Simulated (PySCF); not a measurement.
# IO4⁻ at other levels of theory, part 2 of 2

PySCF 2.14.0; each run moves one setting of the base script, with the edits that it forces. The steps go on from the part before.

**4. Pbe0 (RKS)**

Variant 2 changes functional: none (Hartree–Fock) → pbe0; SCF type: RHF → RKS; step after the SCF: tda → analyze.

input.py reads:

```python
from pyscf import gto, dft

mol = gto.M(
    atom='I 0 0 0; O -0.0017 1.4568 -1.0301; O 0 -1.4568 -1.0301; O 1.4576 0.0008 1.0289; O -1.4559 -0.0008 1.0313',
    basis='x2c-svpall',
    charge=-1,
    spin=0,
    symmetry=True,
    verbose=4,
)
mf = dft.RKS(mol, xc='pbe0')
mf = mf.sfx2c1e()
mf.kernel()
mf.analyze()
print('orbital energies (hartree):', mf.mo_energy[..., max(0, mol.nelec[1]-3):mol.nelec[0]+3].round(4))
```

Launch:

```sh
$ OMP_NUM_THREADS=1 python input.py
```

The log of the run:

```text
PySCF version 2.14.0

[INPUT] verbose = 4
[INPUT] num. atoms = 5
[INPUT] num. electrons = 86
[INPUT] charge = -1
[INPUT] spin (= nelec alpha-beta = 2S) = 0
[INPUT] symmetry True subgroup None
[INPUT] Mole.unit = angstrom
[INPUT] Symbol           X                Y                Z      unit          X                Y                Z       unit  Magmom
[INPUT]  1 I      0.000000000000   0.000000000000   0.000000000000 AA    0.000000000000   0.000000000000   0.000000000000 Bohr   0.0
[INPUT]  2 O     -0.001700000000   1.456800000000  -1.030100000000 AA   -0.003212534412   2.752953018266  -1.946606880914 Bohr   0.0
[INPUT]  3 O      0.000000000000  -1.456800000000  -1.030100000000 AA    0.000000000000  -2.752953018266  -1.946606880914 Bohr   0.0
[INPUT]  4 O      1.457600000000   0.000800000000   1.028900000000 AA    2.754464799166   0.001511780900   1.944339209565 Bohr   0.0
[INPUT]  5 O     -1.455900000000  -0.000800000000   1.031300000000 AA   -2.751252264754  -0.001511780900   1.948874552264 Bohr   0.0

nuclear repulsion = 572.767649372328
point group symmetry = C1
symmetry origin: [0. 0. 0.]
symmetry axis x: [1. 0. 0.]
symmetry axis y: [0. 1. 0.]
symmetry axis z: [0. 0. 1.]
num. orbitals of irrep A = 92
number of shells = 15
number of NR pGTOs = 201
number of NR cGTOs = 92
basis = x2c-svpall
ecp = {}

******** <class 'pyscf.x2c.sfx2c1e.sfX2C1eRKS'> ********
method = sfX2C1eRKS
initial guess = minao
damping factor = 0
level_shift factor = 0
DIIS = <class 'pyscf.scf.diis.CDIIS'>
diis_start_cycle = 1
diis_space = 8
diis_damp = 0
SCF conv_tol = 1e-09
SCF conv_tol_grad = None
SCF max_cycles = 50
direct_scf = True
direct_scf_tol = 1e-13
XC library pyscf.dft.libxc version 7.0.0
    S. Lehtola, C. Steigemann, M. J.T. Oliveira, and M. A.L. Marques.,  SoftwareX 7, 1–5 (2018)
XC functionals = pbe0
    C. Adamo and V. Barone.,  J. Chem. Phys. 110, 6158 (1999)
    M. Ernzerhof and G. E. Scuseria.,  J. Chem. Phys. 110, 5029 (1999)
radial grids:
    Treutler-Ahlrichs [JCP 102, 346 (1995); DOI:10.1063/1.469408] (M4) radial grids

becke partition: Becke, JCP 88, 2547 (1988); DOI:10.1063/1.454033
pruning grids: <function nwchem_prune>
grids dens level: 3
symmetrized grids: True
atomic radii adjust function: <function treutler_atomic_radii_adjust>
small_rho_cutoff = 0

******** <class 'pyscf.x2c.sfx2c1e.SpinFreeX2CHelper'> ********
approx = 1e
xuncontract = 1
Set gradient conv threshold to 3.16228e-05
Initial guess from minao.
tot grids = 78288
init E= -7415.81854003612
  HOMO = -0.409220367977534  LUMO = -0.178457388500555  gap/eV = 6.27938
cycle= 1 E= -7414.48118807191  delta_E= 1.34  |g|= 1.51  |ddm|=  3.7
  HOMO = -0.00110812795816612  LUMO = 0.18228566989527  gap/eV = 4.99040
cycle= 2 E= -7413.64213150057  delta_E= 0.839  |g|= 2.49  |ddm|=  4.1
  HOMO = -0.111063715170276  LUMO = 0.12719766804069  gap/eV = 6.48342
cycle= 3 E= -7414.94171933716  delta_E= -1.3  |g|= 0.0655  |ddm|=  2.7
  HOMO = -0.124667753279784  LUMO = 0.111031934482382  gap/eV = 6.41372
cycle= 4 E= -7414.94256678292  delta_E= -0.000847  |g|= 0.0337  |ddm|= 0.167
  HOMO = -0.119862637892338  LUMO = 0.117950526193638  gap/eV = 6.47123
cycle= 5 E= -7414.94281594053  delta_E= -0.000249  |g|= 0.0023  |ddm|= 0.0528
  HOMO = -0.119840332743138  LUMO = 0.118095900468377  gap/eV = 6.47457
cycle= 6 E= -7414.94281708895  delta_E= -1.15e-06  |g|= 0.000473  |ddm|= 0.00301
  HOMO = -0.119830766263492  LUMO = 0.118103675721602  gap/eV = 6.47453
cycle= 7 E= -7414.9428170205  delta_E= 6.84e-08  |g|= 0.000757  |ddm|= 0.00106
  HOMO = -0.119856721318117  LUMO = 0.118104804590211  gap/eV = 6.47526
cycle= 8 E= -7414.94281714095  delta_E= -1.2e-07  |g|= 4.39e-05  |ddm|= 0.000673
  HOMO = -0.119858934102449  LUMO = 0.118104074371361  gap/eV = 6.47530
cycle= 9 E= -7414.94281714146  delta_E= -5.16e-10  |g|= 4.58e-06  |ddm|= 6.19e-05
  HOMO = -0.119857962543829  LUMO = 0.118105197246893  gap/eV = 6.47531
Extra cycle  E= -7414.94281714147  delta_E= -7.28e-12  |g|= 5.56e-06  |ddm|= 1.01e-05
converged SCF energy = -7414.94281714147
**** SCF Summaries ****
Total Energy =                       -7414.942817141468367
Nuclear Repulsion Energy =             572.767649372328037
One-electron Energy =               -11318.094678832436330
Two-electron Energy =                 3330.384212318639584
Two-electron Coulomb Energy =         3547.608869651628538
DFT Exchange-Correlation Energy =     -217.224657332989068
HOMO-LUMO gap [eV] =                     6.475307399604269
**** MO energy ****
MO #1   energy= -1213.49297051268  occ= 2
MO #2   energy= -188.41820489033   occ= 2
MO #3   energy= -169.234283937298  occ= 2
MO #4   energy= -169.234283908922  occ= 2
MO #5   energy= -169.234283875945  occ= 2
MO #6   energy= -38.452430947876   occ= 2
MO #7   energy= -32.1752616281621  occ= 2
MO #8   energy= -32.1752615588713  occ= 2
MO #9   energy= -32.175261444912   occ= 2
MO #10  energy= -22.7006408124388  occ= 2
MO #11  energy= -22.7006407289488  occ= 2
MO #12  energy= -22.7006406040421  occ= 2
MO #13  energy= -22.7005956615731  occ= 2
MO #14  energy= -22.7005955876468  occ= 2
MO #15  energy= -19.038107967341   occ= 2
MO #16  energy= -19.0379977118708  occ= 2
MO #17  energy= -19.037997532165   occ= 2
MO #18  energy= -19.0379973868308  occ= 2
MO #19  energy= -6.91845873948751  occ= 2
MO #20  energy= -4.92117134434402  occ= 2
MO #21  energy= -4.92117074716142  occ= 2
MO #22  energy= -4.92117069855601  occ= 2
MO #23  energy= -1.96635231137395  occ= 2
MO #24  energy= -1.96635148739895  occ= 2
MO #25  energy= -1.96635055448894  occ= 2
MO #26  energy= -1.96122627740729  occ= 2
MO #27  energy= -1.96122614635483  occ= 2
MO #28  energy= -0.912020819432205 occ= 2
MO #29  energy= -0.778474150288967 occ= 2
MO #30  energy= -0.778468217838841 occ= 2
MO #31  energy= -0.778461534301442 occ= 2
MO #32  energy= -0.454361102239047 occ= 2
MO #33  energy= -0.286520217891603 occ= 2
MO #34  energy= -0.28651988826888  occ= 2
MO #35  energy= -0.286518563029467 occ= 2
MO #36  energy= -0.16346790792551  occ= 2
MO #37  energy= -0.16346554326852  occ= 2
MO #38  energy= -0.15008236113322  occ= 2
MO #39  energy= -0.150081893883195 occ= 2
MO #40  energy= -0.150081643879693 occ= 2
MO #41  energy= -0.119860393250777 occ= 2
MO #42  energy= -0.119858435929261 occ= 2
MO #43  energy= -0.119857962543829 occ= 2
MO #44  energy= 0.118105197246893  occ= 0
MO #45  energy= 0.229199495007161  occ= 0
MO #46  energy= 0.229206353768814  occ= 0
MO #47  energy= 0.229210785509254  occ= 0
MO #48  energy= 0.403469373456358  occ= 0
MO #49  energy= 0.606269159720666  occ= 0
MO #50  energy= 0.606275876952383  occ= 0
MO #51  energy= 0.645347450006811  occ= 0
MO #52  energy= 0.645351772419194  occ= 0
MO #53  energy= 0.645353373149404  occ= 0
MO #54  energy= 0.807093042509688  occ= 0
MO #55  energy= 0.80710373579268   occ= 0
MO #56  energy= 0.807116055097678  occ= 0
MO #57  energy= 1.1431581687296    occ= 0
MO #58  energy= 1.14456053450337   occ= 0
MO #59  energy= 1.1445621259065    occ= 0
MO #60  energy= 1.14456565914086   occ= 0
MO #61  energy= 1.18213887460204   occ= 0
MO #62  energy= 1.18214681445104   occ= 0
MO #63  energy= 1.19813227180636   occ= 0
MO #64  energy= 1.19813860336656   occ= 0
MO #65  energy= 1.19813977428394   occ= 0
MO #66  energy= 1.28207302243765   occ= 0
MO #67  energy= 1.28207802425621   occ= 0
MO #68  energy= 1.2820822895249    occ= 0
MO #69  energy= 1.60302475555045   occ= 0
MO #70  energy= 1.60303707708493   occ= 0
MO #71  energy= 1.60304621679617   occ= 0
MO #72  energy= 1.73054500988785   occ= 0
MO #73  energy= 2.76609685620098   occ= 0
MO #74  energy= 2.76610053968249   occ= 0
MO #75  energy= 2.76610310994388   occ= 0
MO #76  energy= 2.82485200716021   occ= 0
MO #77  energy= 2.82486717224265   occ= 0
MO #78  energy= 2.82779286546234   occ= 0
MO #79  energy= 2.82779693203956   occ= 0
MO #80  energy= 2.82780767388303   occ= 0
MO #81  energy= 2.82943714472924   occ= 0
MO #82  energy= 2.82944944571807   occ= 0
MO #83  energy= 2.82945443520984   occ= 0
MO #84  energy= 2.91287387373411   occ= 0
MO #85  energy= 2.91287684439326   occ= 0
MO #86  energy= 2.91288293025679   occ= 0
MO #87  energy= 2.97019997003538   occ= 0
MO #88  energy= 3.05812115908266   occ= 0
MO #89  energy= 3.05813542681216   occ= 0
MO #90  energy= 3.18941067103076   occ= 0
MO #91  energy= 3.18942552528769   occ= 0
MO #92  energy= 3.18943037662717   occ= 0
 ** Mulliken pop on meta-lowdin orthogonal AOs  **
 ** Mulliken pop  **
pop of  0 I 1s            2.00000
pop of  0 I 2s            2.00000
pop of  0 I 3s            2.00000
pop of  0 I 4s            2.00000
pop of  0 I 5s            1.38379
pop of  0 I 6s            0.02476
pop of  0 I 2px           2.00000
pop of  0 I 2py           2.00000
pop of  0 I 2pz           2.00000
pop of  0 I 3px           1.99998
pop of  0 I 3py           1.99998
pop of  0 I 3pz           1.99998
pop of  0 I 4px           1.99999
pop of  0 I 4py           1.99999
pop of  0 I 4pz           1.99999
pop of  0 I 5px           0.91890
pop of  0 I 5py           0.91892
pop of  0 I 5pz           0.91890
pop of  0 I 6px           0.03628
pop of  0 I 6py           0.03628
pop of  0 I 6pz           0.03628
pop of  0 I 3dxy          1.99999
pop of  0 I 3dyz          1.99999
pop of  0 I 3dz^2         1.99999
pop of  0 I 3dxz          1.99999
pop of  0 I 3dx2-y2       1.99999
pop of  0 I 4dxy          1.99994
pop of  0 I 4dyz          1.99974
pop of  0 I 4dz^2         1.99994
pop of  0 I 4dxz          1.99974
pop of  0 I 4dx2-y2       1.99974
pop of  0 I 5dxy          0.05152
pop of  0 I 5dyz          0.02695
pop of  0 I 5dz^2         0.05152
pop of  0 I 5dxz          0.02695
pop of  0 I 5dx2-y2       0.02695
pop of  1 O 1s            1.99996
pop of  1 O 2s            1.88884
pop of  1 O 3s            0.00834
pop of  1 O 2px           1.82823
pop of  1 O 2py           1.48523
pop of  1 O 2pz           1.65675
pop of  1 O 3px           0.00396
pop of  1 O 3py           0.00280
pop of  1 O 3pz           0.00338
pop of  1 O 3dxy          0.00141
pop of  1 O 3dyz          0.00291
pop of  1 O 3dz^2         0.00141
pop of  1 O 3dxz          0.00072
pop of  1 O 3dx2-y2       0.00181
pop of  2 O 1s            1.99996
pop of  2 O 2s            1.88884
pop of  2 O 3s            0.00834
pop of  2 O 2px           1.82823
pop of  2 O 2py           1.48523
pop of  2 O 2pz           1.65675
pop of  2 O 3px           0.00396
pop of  2 O 3py           0.00280
pop of  2 O 3pz           0.00338
pop of  2 O 3dxy          0.00141
pop of  2 O 3dyz          0.00291
pop of  2 O 3dz^2         0.00141
pop of  2 O 3dxz          0.00072
pop of  2 O 3dx2-y2       0.00181
pop of  3 O 1s            1.99996
pop of  3 O 2s            1.88883
pop of  3 O 3s            0.00834
pop of  3 O 2px           1.48488
pop of  3 O 2py           1.82822
pop of  3 O 2pz           1.65713
pop of  3 O 3px           0.00280
pop of  3 O 3py           0.00396
pop of  3 O 3pz           0.00338
pop of  3 O 3dxy          0.00142
pop of  3 O 3dyz          0.00072
pop of  3 O 3dz^2         0.00141
pop of  3 O 3dxz          0.00291
pop of  3 O 3dx2-y2       0.00182
pop of  4 O 1s            1.99996
pop of  4 O 2s            1.88883
pop of  4 O 3s            0.00834
pop of  4 O 2px           1.48568
pop of  4 O 2py           1.82822
pop of  4 O 2pz           1.65633
pop of  4 O 3px           0.00280
pop of  4 O 3py           0.00396
pop of  4 O 3pz           0.00338
pop of  4 O 3dxy          0.00141
pop of  4 O 3dyz          0.00072
pop of  4 O 3dz^2         0.00142
pop of  4 O 3dxz          0.00291
pop of  4 O 3dx2-y2       0.00181
 ** Mulliken atomic charges  **
charge of    0I =      2.54304
charge of    1O =     -0.88575
charge of    2O =     -0.88575
charge of    3O =     -0.88577
charge of    4O =     -0.88577
Dipole moment(X, Y, Z, Debye): -0.00000, -0.00000,  0.00006
orbital energies (hartree): [-0.1199 -0.1199 -0.1199  0.1181  0.2292  0.2292]
```

It took 15 s on 1 thread of Arm Neoverse N1, shared host; peak memory 0.44 GiB.

Result: E(SCF) = -7414.942817 Eh, 9 cycles.

**5. All runs together**

This closing draws on all 2 parts.

```tsv
run	E(SCF) (hartree)	from base (eV)	cycles	gap (eV)	after the SCF
base	-7411.121403	0	9	15.79	lowest root found 6.18 eV
MP2	-7411.121403	0.0000	9	15.79	MP2 correlation -24.800 eV, core frozen
pbe0 (RKS)	-7414.942817	not comparable	9	6.48	n/a
```

Wall time on 1 thread of Arm Neoverse N1, shared host, start-up included: base 28 s; MP2 5.3 s; pbe0 (RKS) 15 s.

What this shows: A lower total energy from another functional means nothing by itself.
